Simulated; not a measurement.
# C2H5F3OSi: a spread of methods and bases, part 2 of 2

Gaussian basis; the settings change from run to run.

## 7. PBEsol/def2-TZVPD

Options: density fitting with cc-pVTZ-jkfit, finite nuclei, D4 dispersion, high accuracy.

Contents of in.yaml:

```yaml
crystal:
  periodic: [false, false, false]
  atoms:
    - {symbol: C, position_ang: [-0.081329, -1.768304, 0.784332]}
    - {symbol: C, position_ang: [0.481066, -0.581455, 0.048651]}
    - {symbol: O, position_ang: [-0.504450, 0.449758, 0.011289]}
    - {symbol: Si, position_ang: [-0.354325, 1.894091, -0.650576]}
    - {symbol: F, position_ang: [0.809730, 2.730639, -0.000481]}
    - {symbol: F, position_ang: [-1.698644, 2.673365, -0.451374]}
    - {symbol: F, position_ang: [-0.045106, 1.815277, -2.191910]}
    - {symbol: H, position_ang: [-0.348794, -1.495734, 1.806649]}
    - {symbol: H, position_ang: [0.659876, -2.569728, 0.821498]}
    - {symbol: H, position_ang: [-0.973913, -2.144663, 0.281697]}
    - {symbol: H, position_ang: [1.378356, -0.204007, 0.550188]}
    - {symbol: H, position_ang: [0.754531, -0.854241, -0.975963]}
basis:
  gaussian: {orbitals: def2-TZVPD, fitting: {mean_field: cc-pVTZ-jkfit}, nuclear_model: gaussian}
hamiltonian: {xc: {name: PBEsol}, dispersion: d4}
accuracy: high
output: {forces: true}
```

Run with:

```bash
$ dft run in.yaml --threads 4 --pin off --events-out ev --progress --plain --max-ram 11315MiB
```

Standard output:

```text
Functional definition: PBEsol
  name "PBEsol"
  cite "Perdew et al., Phys. Rev. Lett. 100, 136406 (2008) doi:10.1103/PhysRevLett.100.136406"
  cite "Perdew, Burke & Ernzerhof, Phys. Rev. Lett. 77, 3865 (1996) doi:10.1103/PhysRevLett.77.3865"
  parent pbesol
  exchange = pbesol_x
  correlation = pbesol_c
745 factors; integrals over basis functions are off by at most 8.4e-1 eV
mean field evaluation 1: about -20158.2114 eV, gradient 8.9e1 eV
mean field evaluation 2: about -20126.5306 eV, gradient 1.6e2 eV
mean field evaluation 4: about -20172.0655 eV, gradient 1.3e1 eV
mean field evaluation 8: about -20172.3119 eV, gradient 2.7e-1 eV
mean field evaluation 16: about -20172.3120 eV, gradient 2.3e-5 eV
mean field -20172.31204414 eV, -741.3187943380 hartree, gradient 4.1e-8 eV, S^2 0.000000; 0 other end points of the search recorded, 0 dependent functions left out
the calculation of the forces begins
reference -20172.31204998 eV, -741.3187945527 hartree; 33, 33 occupied and 289, 289 virtual orbitals, 745 factors
Total energy: -20172.39529257 eV, -741.3218536615 hartree
Atom 0 at    -0.081329    -1.768304     0.784332 Å, force     0.105595     0.215656    -0.134723 eV/Å
Atom 1 at     0.481066    -0.581455     0.048651 Å, force    -0.201554    -0.137665     0.140945 eV/Å
Atom 2 at    -0.504450     0.449758     0.011289 Å, force    -0.245425    -0.188284     0.175427 eV/Å
Atom 3 at    -0.354325     1.894091    -0.650576 Å, force     0.034316    -0.057867     0.010419 eV/Å
Atom 4 at     0.809730     2.730639    -0.000481 Å, force     0.341117     0.249230     0.193681 eV/Å
Atom 5 at    -1.698644     2.673365    -0.451374 Å, force    -0.393389     0.201425     0.070056 eV/Å
Atom 6 at    -0.045106     1.815277    -2.191910 Å, force     0.087231    -0.022008    -0.456161 eV/Å
Atom 7 at    -0.348794    -1.495734     1.806649 Å, force    -0.078586     0.079787     0.316907 eV/Å
Atom 8 at     0.659876    -2.569728     0.821498 Å, force     0.218793    -0.244560     0.014619 eV/Å
Atom 9 at    -0.973913    -2.144663     0.281697 Å, force    -0.271694    -0.120863    -0.155890 eV/Å
Atom 10 at     1.378356    -0.204007     0.550188 Å, force     0.305278     0.120406     0.166215 eV/Å
Atom 11 at     0.754531    -0.854241    -0.975963 Å, force     0.098319    -0.095256    -0.341495 eV/Å
Dipole moment:     0.204568    -0.487747     0.122271 e Å
```

Run time: 10 s. Hardware: 4 threads of Arm Neoverse V1, shared host; peak memory 0.62 GiB.

Largest force 0.465 eV/Å, dipole 2.61 D.

## 8. r2SCAN/pcseg-2

This run has charge +1, multiplicity 2, restricted open-shell orbitals, D3(BJ) with three-body dispersion.

Edit in.yaml of step 7 so:

```diff
@@ -16,5 +16,6 @@
 basis:
-  gaussian: {orbitals: def2-TZVPD, fitting: {mean_field: cc-pVTZ-jkfit}, nuclear_model: gaussian}
-hamiltonian: {xc: {name: PBEsol}, dispersion: d4}
-accuracy: high
+  gaussian: {orbitals: pcseg-2}
+total_charge: 1
+magnetization: {spin_polarized: false, initial_magnetization: 1}
+hamiltonian: {xc: {name: r2SCAN}, dispersion: d3bjatm}
 output: {forces: true}
```

Same command.

Standard output:

```text
Functional definition: r2SCAN
  name "r2SCAN"
  cite "Furness, Kaplan, Ning, Perdew & Sun, J. Phys. Chem. Lett. 11, 8208 (2020) doi:10.1021/acs.jpclett.0c02405"
  cite "Furness, Kaplan, Ning, Perdew & Sun, J. Phys. Chem. Lett. 11, 9248 (2020) doi:10.1021/acs.jpclett.0c03077"
  parent r2scan
  parameter k0 = 0.174
  parameter k1 = 0.065
  parameter a1 = 4.9479
  exchange = r2scan_x(k0 = k0, k1 = k1, a1 = a1)
  correlation = r2scan_c
1457 factors; their error is unknown
mean field evaluation 1: about -20208.9088 eV, gradient 1.0e2 eV
mean field evaluation 2: about -20180.3282 eV, gradient 1.7e2 eV
mean field evaluation 4: about -20225.0407 eV, gradient 1.9e1 eV
mean field evaluation 8: about -20226.1419 eV, gradient 1.9e0 eV
mean field evaluation 16: about -20226.0872 eV, gradient 6.7e-2 eV
mean field evaluation 32: about -20226.0872 eV, gradient 1.8e-5 eV
mean field evaluation 64: about -20225.5964 eV, gradient 9.1e0 eV
mean field -20226.08721634 eV, -743.2949954663 hartree, gradient 1.8e-5 eV, S^2 0.750000; 8 other end points of the search recorded, 0 dependent functions left out
the calculation of the forces begins
reference -20226.08723143 eV, -743.2949960208 hartree; 33, 32 occupied and 251, 252 virtual orbitals, 1457 factors
Total energy: -20226.15110444 eV, -743.2973433107 hartree
Atom 0 at    -0.081329    -1.768304     0.784332 Å, force     1.311445     0.225853    -0.653914 eV/Å
Atom 1 at     0.481066    -0.581455     0.048651 Å, force    -3.166410    -0.780980     1.666945 eV/Å
Atom 2 at    -0.504450     0.449758     0.011289 Å, force     1.294802    -2.906079     0.688616 eV/Å
Atom 3 at    -0.354325     1.894091    -0.650576 Å, force    -0.088407     5.066564    -2.084267 eV/Å
Atom 4 at     0.809730     2.730639    -0.000481 Å, force    -0.380386    -0.934852     0.101944 eV/Å
Atom 5 at    -1.698644     2.673365    -0.451374 Å, force     0.516097    -0.790248     0.127375 eV/Å
Atom 6 at    -0.045106     1.815277    -2.191910 Å, force    -0.123643    -0.657249     0.761326 eV/Å
Atom 7 at    -0.348794    -1.495734     1.806649 Å, force    -0.346385     0.027351     0.258515 eV/Å
Atom 8 at     0.659876    -2.569728     0.821498 Å, force    -0.023126     0.080457    -0.028436 eV/Å
Atom 9 at    -0.973913    -2.144663     0.281697 Å, force    -0.422121    -0.063672     0.076833 eV/Å
Atom 10 at     1.378356    -0.204007     0.550188 Å, force     0.838126     0.498818    -0.156184 eV/Å
Atom 11 at     0.754531    -0.854241    -0.975963 Å, force     0.590008     0.234038    -0.758751 eV/Å
Dipole moment:     0.447719    -1.656323     0.513824 e Å
```

It took 41 s on 4 threads of Arm Neoverse V1, shared host; peak memory 0.68 GiB.

Largest force 5.479 eV/Å.

## 9. PBE/def2-SVP

Edit in.yaml of step 8 so:

```diff
@@ -16,6 +16,4 @@
 basis:
-  gaussian: {orbitals: pcseg-2}
-total_charge: 1
-magnetization: {spin_polarized: false, initial_magnetization: 1}
-hamiltonian: {xc: {name: r2SCAN}, dispersion: d3bjatm}
+  gaussian: {orbitals: def2-SVP}
+hamiltonian: {xc: {name: PBE}}
 output: {forces: true}
```

The command is unchanged.

Standard output:

```text
Functional definition: PBE
  name "PBE"
  cite "Perdew, Burke & Ernzerhof, Phys. Rev. Lett. 77, 3865 (1996) doi:10.1103/PhysRevLett.77.3865"
  parent pbe
  parameter kappa = 0.804
  parameter beta = 0.06672455060314922
  exchange = pbe_x(kappa = kappa, mu = beta*pi^2/3)
  correlation = pbe_c(beta = beta)
1389 factors; their error is unknown
mean field evaluation 1: about -20196.1571 eV, gradient 7.8e1 eV
mean field evaluation 2: about -20174.9677 eV, gradient 1.3e2 eV
mean field evaluation 4: about -20207.8076 eV, gradient 7.7e0 eV
mean field evaluation 8: about -20207.8206 eV, gradient 2.3e-1 eV
mean field evaluation 16: about -20207.8207 eV, gradient 2.0e-5 eV
mean field -20207.82072757 eV, -742.6237143855 hartree, gradient 2.0e-5 eV, S^2 0.000000; 0 other end points of the search recorded, 0 dependent functions left out
the calculation of the forces begins
reference -20207.82076272 eV, -742.6237156770 hartree; 33, 33 occupied and 94, 94 virtual orbitals, 1389 factors
Total energy: -20207.82076272 eV, -742.6237156770 hartree
Atom 0 at    -0.081329    -1.768304     0.784332 Å, force     0.177917     0.133422    -0.129150 eV/Å
Atom 1 at     0.481066    -0.581455     0.048651 Å, force    -0.412817     0.014773     0.161105 eV/Å
Atom 2 at    -0.504450     0.449758     0.011289 Å, force    -0.328286    -1.018109     0.554502 eV/Å
Atom 3 at    -0.354325     1.894091    -0.650576 Å, force     0.003307    -0.278038     0.114613 eV/Å
Atom 4 at     0.809730     2.730639    -0.000481 Å, force     1.265887     0.885447     0.713734 eV/Å
Atom 5 at    -1.698644     2.673365    -0.451374 Å, force    -1.498897     0.846136     0.232067 eV/Å
Atom 6 at    -0.045106     1.815277    -2.191910 Å, force     0.337575    -0.108202    -1.663977 eV/Å
Atom 7 at    -0.348794    -1.495734     1.806649 Å, force    -0.148023     0.128526     0.525133 eV/Å
Atom 8 at     0.659876    -2.569728     0.821498 Å, force     0.349858    -0.425329     0.037822 eV/Å
Atom 9 at    -0.973913    -2.144663     0.281697 Å, force    -0.462866    -0.198627    -0.244879 eV/Å
Atom 10 at     1.378356    -0.204007     0.550188 Å, force     0.520169     0.179212     0.247329 eV/Å
Atom 11 at     0.754531    -0.854241    -0.975963 Å, force     0.196177    -0.159211    -0.548299 eV/Å
Dipole moment:     0.208905    -0.459797     0.108827 e Å
```

It took 1.6 s on 4 threads of Arm Neoverse V1, shared host.

Largest force 1.737 eV/Å, dipole 2.48 D.

## 10. LC-wPBE/cc-pVDZ

This run has charge -1, multiplicity 2, restricted open-shell orbitals.

Edit in.yaml of step 9 so:

```diff
@@ -16,4 +16,5 @@
 basis:
-  gaussian: {orbitals: def2-SVP}
-hamiltonian: {xc: {name: PBE}}
-output: {forces: true}
+  gaussian: {orbitals: cc-pVDZ}
+total_charge: -1
+magnetization: {spin_polarized: false, initial_magnetization: 1}
+hamiltonian: {xc: {name: LC-wPBE}}
```

The command is unchanged.

Standard output:

```text
Functional definition: LC-wPBE
  name "LC-wPBE"
  cite "Vydrov & Scuseria, J. Chem. Phys. 125, 234109 (2006) doi:10.1063/1.2409292"
  cite "Heyd & Scuseria, J. Chem. Phys. 120, 7274 (2004) doi:10.1063/1.1668634"
  cite "Ernzerhof & Perdew, J. Chem. Phys. 109, 3313 (1998) doi:10.1063/1.476928"
  cite "Perdew, Burke & Ernzerhof, Phys. Rev. Lett. 77, 3865 (1996) doi:10.1103/PhysRevLett.77.3865"
  parent pbe
  parameter omega = 0.4/bohr
  exchange = pbe_x_sr(omega) + exact_x_lr(omega)
  correlation = pbe_c
1431 factors; their error is unknown
417 factors; integrals over basis functions are off by at most 1.6e-5 eV
mean field evaluation 1: about -20219.7509 eV, gradient 4.0e1 eV
mean field evaluation 2: about -20221.2734 eV, gradient 3.4e1 eV
mean field evaluation 4: about -20223.7685 eV, gradient 2.3e0 eV
mean field evaluation 8: about -20223.8378 eV, gradient 3.3e-1 eV
mean field evaluation 16: about -20223.7810 eV, gradient 1.9e-2 eV
mean field evaluation 32: about -20223.7810 eV, gradient 2.0e-5 eV
mean field -20223.78101815 eV, -743.2102442460 hartree, gradient 2.5e-5 eV, S^2 0.750000; 6 other end points of the search recorded, 0 dependent functions left out
reference -20223.78101816 eV, -743.2102442463 hartree; 34, 33 occupied and 93, 94 virtual orbitals, 1431 factors
Total energy: -20223.78101816 eV, -743.2102442463 hartree
```

Wall time 10 s (4 threads of Arm Neoverse V1, shared host); peak memory 0.46 GiB.

## 11. The runs in one table

```csv
level,charge,multiplicity,geometry,functions,energy (eV),time
SVWN5/ANO-RCC-VTZP,0,1,scaled,284,-20148.323,8 s
B3LYP/x2c-TZVPPall,0,1,scaled,298,-20266.466,4.8 s
SPW92/aug-pcseg-2,0,1,shaken,441,-20125.583,97 s
PBE0-DH/aug-cc-pVDZ,0,1,scaled,210,-20208.964,9.5 s
B97/6-31G,0,1,shaken,77,-20224.890,1.9 s
PBEsol/def2-TZVPD,0,1,relaxed,322,-20172.395,10 s
r2SCAN/pcseg-2,1,2,relaxed,284,-20226.151,41 s
PBE/def2-SVP,0,1,relaxed,127,-20207.821,1.6 s
LC-wPBE/cc-pVDZ,-1,2,relaxed,127,-20223.781,10 s
```

## 12. Outcome

The summary covers parts 1 to 2.

```
                                         quantity                    value
                                             runs                        9
                                         quickest      PBE/def2-SVP, 1.6 s
                                          slowest  SPW92/aug-pcseg-2, 97 s
spread of total energies, same state and geometry                  35.4 eV
                  dipole, same state and geometry           2.48 to 2.61 D
```

**Reading.** SPW92/aug-pcseg-2 took 62 times as long as PBE/def2-SVP. The jobs differ in tasks and options as well as level. Total energies at one charge and spin differ by 35 eV between levels, so only differences within one level mean anything. At the PBE0-D4/def2-TZVP geometry and in the same state, the sound runs without point charges leave forces up to 1.74 eV/Å (PBE/def2-SVP), against 4.5 eV/Å where the atoms were moved.
